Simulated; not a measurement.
A first try at a relaxation of cell and ions of ZrNbB₄, space group P6/mmm, using the program through its Python package.

The script, `vcrelax_zrnbb4.py`:
```python
"""Relax cell and ions of ZrNbB4."""

from pathlib import Path
import json

import dft as az
import matplotlib.pyplot as plt
import numpy as np
from pymatgen.core import Structure
from pymatgen.symmetry.analyzer import SpacegroupAnalyzer

def edges_and_angles(cell):
    cell = np.asarray(cell)
    a, b, c = np.linalg.norm(cell, axis=1)
    cosines = cell[1] @ cell[2] / (b * c), cell[0] @ cell[2] / (a * c), cell[0] @ cell[1] / (a * b)
    return (a, b, c, *np.degrees(np.arccos(cosines)))

structure = (
    az.Lattice.of((3.138444, 0.0, 0.0), (-1.569222, 2.717972, 0.0), (0.0, 0.0, 6.885728))
    .atom("Zr", (0.0, 0.0, 0.5))
    .atom("Nb", (0.0, 0.0, 0.0))
    .atom("B", (1 / 3, 2 / 3, 0.757386))
    .atom("B", (1 / 3, 2 / 3, 0.242614))
    .atom("B", (2 / 3, 1 / 3, 0.757386))
    .atom("B", (2 / 3, 1 / 3, 0.242614))
)

# shape and ions at fixed volume
setup = (
    structure.calculation()
    .functional("pbesol")
    .basis(470)
    .kpoints(density=3.8)
    .occupations(az.OccupationsMethod.COLD, width=0.1)
    .mixing("anderson", beta=0.001, ndim=1)
    .scf(max_iterations=95)
    .relax(max_steps=30, fix_cell=["volume"])
    .density()
    .electron_localization_function()
    .output_files(volumetric_format="npy")
)
done = setup.run(threads=1, backend="cpu", events_out="stream.ndjson")
with open("stream.ndjson") as stream:
    events = [json.loads(line) for line in stream]
steps = [e["data"] for e in events if e["event"] == "relax_step"]
r = done.report
for s in steps:
    flag = "" if s["accepted"] else "  (rejected)"
    print("step %2d  E = %.5f eV  largest force component = %.4f eV/A%s" % (s["step"], s["lagrangian_ev"], s["allowed_force_max_ev_ang"], flag))

first, last = steps[0], steps[-1]
symbols = [site.symbol for site in done.lattice.sites]
print(f"energy gained {first['lagrangian_ev'] - last['lagrangian_ev']:.4f} eV in {len(steps) - 1} steps")
for label, vectors in (("before", first["cell_ang"]), ("after", done.lattice.cell_ang)):
    print(label, "a b c (A) {:.4f} {:.4f} {:.4f}  angles {:.2f} {:.2f} {:.2f}".format(*edges_and_angles(vectors)), f" V = {abs(np.linalg.det(vectors)):.3f} A^3")
print("final stress xx yy zz (GPa, compression positive):", np.round(np.diag(r["stress_gpa"]), 3) + 0.0)

print("atom   start x y z (A)              end x y z (A)")
for symbol, a, b in zip(symbols, first["positions_ang"], last["positions_ang"]):
    print(f"{symbol:3s}", " ".join(f"{v:8.4f}" for v in a), "  ", " ".join(f"{v:8.4f}" for v in b))

fig, (top, bottom) = plt.subplots(2, 1, sharex=True, figsize=(4.5, 4))
top.plot([s["lagrangian_ev"] - last["lagrangian_ev"] for s in steps], "o-")
top.set_ylabel("E - E(final) (eV)")
bottom.semilogy([max(s["allowed_force_max_ev_ang"], 1e-6) for s in steps], "s-")
bottom.set(xlabel="step", ylabel="largest force (eV/A)")
fig.tight_layout()
fig.savefig("relax.png", dpi=100)

print("%-22s %14.5f eV" % ("F = E - TS", r["free_energy_ev"]))
print("%-22s %14.5f eV" % ("E", r["internal_energy_ev"]))
print("%-22s %14.5f eV" % ("Harris-Foulkes", r["harris_foulkes_ev"]))
print("%-22s %14.5f eV" % ("Fermi level", r["fermi_energy_ev"]))

# ELF is 0.5 in a uniform gas and nears 1 where pairs localise
folder = Path(done.write_results("elf"))
elf = np.load(folder / "elf.npy")
peak = np.unravel_index(elf.argmax(), elf.shape)
print(f"largest ELF {elf.max():.3f} at grid fractions", np.round(np.array(peak) / elf.shape, 3))
for level in (0.2, 0.5, 0.7, 0.8, 0.9):
    print(f"share of the cell with ELF over {level}: {np.mean(elf > level):.3f}")

final = Structure(done.lattice.cell_ang, [s.symbol for s in done.lattice.sites], [s.position_frac for s in done.lattice.sites])
analyser = SpacegroupAnalyzer(final, symprec=0.01)
standard = analyser.get_conventional_standard_structure()
print(analyser.get_crystal_system(), analyser.get_space_group_symbol(), len(standard), "atoms in the conventional cell")
print("a b c (A):", [round(x, 4) for x in standard.lattice.abc], " angles:", [round(x, 2) for x in standard.lattice.angles])
print(f"mass density {float(final.density):.3f} g/cm^3")
```

`python vcrelax_zrnbb4.py` gives:
```text
Traceback (most recent call last):
  File "vcrelax_zrnbb4.py", line 42, in <module>
    done = setup.run(threads=1, backend="cpu", events_out="stream.ndjson")
  ...
dft.NonConvergedError: did not converge after 95 iterations: dr2 = 1.09e-5 (threshold 1.00e-7), under the density mixer `anderson`; raise `scf.max_iter`, which need not help a stalled SCF, or adjust the mixing (`scf.mixing`) or, under a smearing, its width (`scf.occupations.width`, in either direction: another width is another result); this SCF holds its density and magnetisation to the symmetry operations that it keeps, and cannot end on a state that breaks one of them: if the state sought breaks one, re-run with `crystal.symmetry.detect: false`, without `crystal.symmetry.time_reversal: true`, on a non-collinear deck whose state breaks time reversal, with `crystal.symmetry.time_reversal: false` beside it (there exact exchange or a DFT+U term alone can polarise the run; a magnetic state wants starting moments), where the deck allows it (that run may end on another state, and need not converge either); this run sums exchange and correlation on more points than the dense box has (`basis.xc_grid`), where a deck that converges on the dense box may not converge: try another level (where the key is left out runs that use forces, runs that use the stress, dielectric runs by a finite [...]
```
(Library frames cut from the traceback.)

Find the fault and give the corrected script.

The fault: the mixing step is far too small. Mended:

```diff
--- before
+++ after
@@ -34,3 +34,2 @@
     .occupations(az.OccupationsMethod.COLD, width=0.1)
-    .mixing("anderson", beta=0.001, ndim=1)
     .scf(max_iterations=95)
```

With that change:

Output of `python vcrelax_zrnbb4.py`:
```text
step  1  E = -9240.37346 eV  largest force component = 0.0670 eV/A
step  2  E = -9240.37638 eV  largest force component = 0.0393 eV/A
step  3  E = -9240.37704 eV  largest force component = 0.0013 eV/A
step  4  E = -9240.37704 eV  largest force component = 0.0012 eV/A
energy gained 0.0036 eV in 3 steps
before a b c (A) 3.1384 3.1384 6.8857  angles 90.00 90.00 120.00  V = 58.737 A^3
after a b c (A) 3.1469 3.1469 6.8488  angles 90.00 90.00 120.00  V = 58.737 A^3
final stress xx yy zz (GPa, compression positive): [-6.314 -6.314 -6.31 ]
atom   start x y z (A)              end x y z (A)
Zr    0.0000   0.0000   3.4429     -0.0000   0.0000   3.4244
Nb    0.0000   0.0000   0.0000      0.0000   0.0000   0.0000
B     0.0000   1.8120   5.2152      0.0000   1.8169   5.1927
B     0.0000   1.8120   1.6706      0.0000   1.8169   1.6562
B     1.5692   0.9060   5.2152      1.5734   0.9084   5.1927
B     1.5692   0.9060   1.6706      1.5734   0.9084   1.6562
F = E - TS                -9240.37704 eV
E                         -9240.37491 eV
Harris-Foulkes            -9240.37704 eV
Fermi level                  17.08796 eV
largest ELF 0.851 at grid fractions [0.5  0.5  0.24]
share of the cell with ELF over 0.2: 0.818
share of the cell with ELF over 0.5: 0.414
share of the cell with ELF over 0.7: 0.118
share of the cell with ELF over 0.8: 0.021
share of the cell with ELF over 0.9: 0.000
hexagonal P6/mmm 6 atoms in the conventional cell
a b c (A): [3.1469, 3.1469, 6.8488]  angles: [90.0, 90.0, 120.0]
mass density 6.428 g/cm^3
```

Absolute energies stand on the zero of these potentials, so only differences at equal settings mean something. A total without «per atom» is that of the cell as typed. Part of the cell is held or a pressure is applied, so the end point needn't be the zero-pressure lattice. For a metal this k-point mesh is coarse: on a finer one energies can move by several to tens of meV an atom and pressures by half a GPa or more, differences at one mesh by less. The zero of the levels is a convention of the potentials, so an absolute Fermi energy is no work function. Energies along a relaxation are free energies. Grid values close to the nuclei reflect the PAW or pseudopotential construction, not the all-electron fields. This cell is a computed structure, which may not be the phase found in nature. Run time: 11 s on 1 thread of Intel(R) Xeon(R) Platinum 8375C CPU @ 2.90GHz (Ice Lake) (shared host), peak memory 0.58 GiB.

(Lines on the test bed's own set-up are left out of the output.)
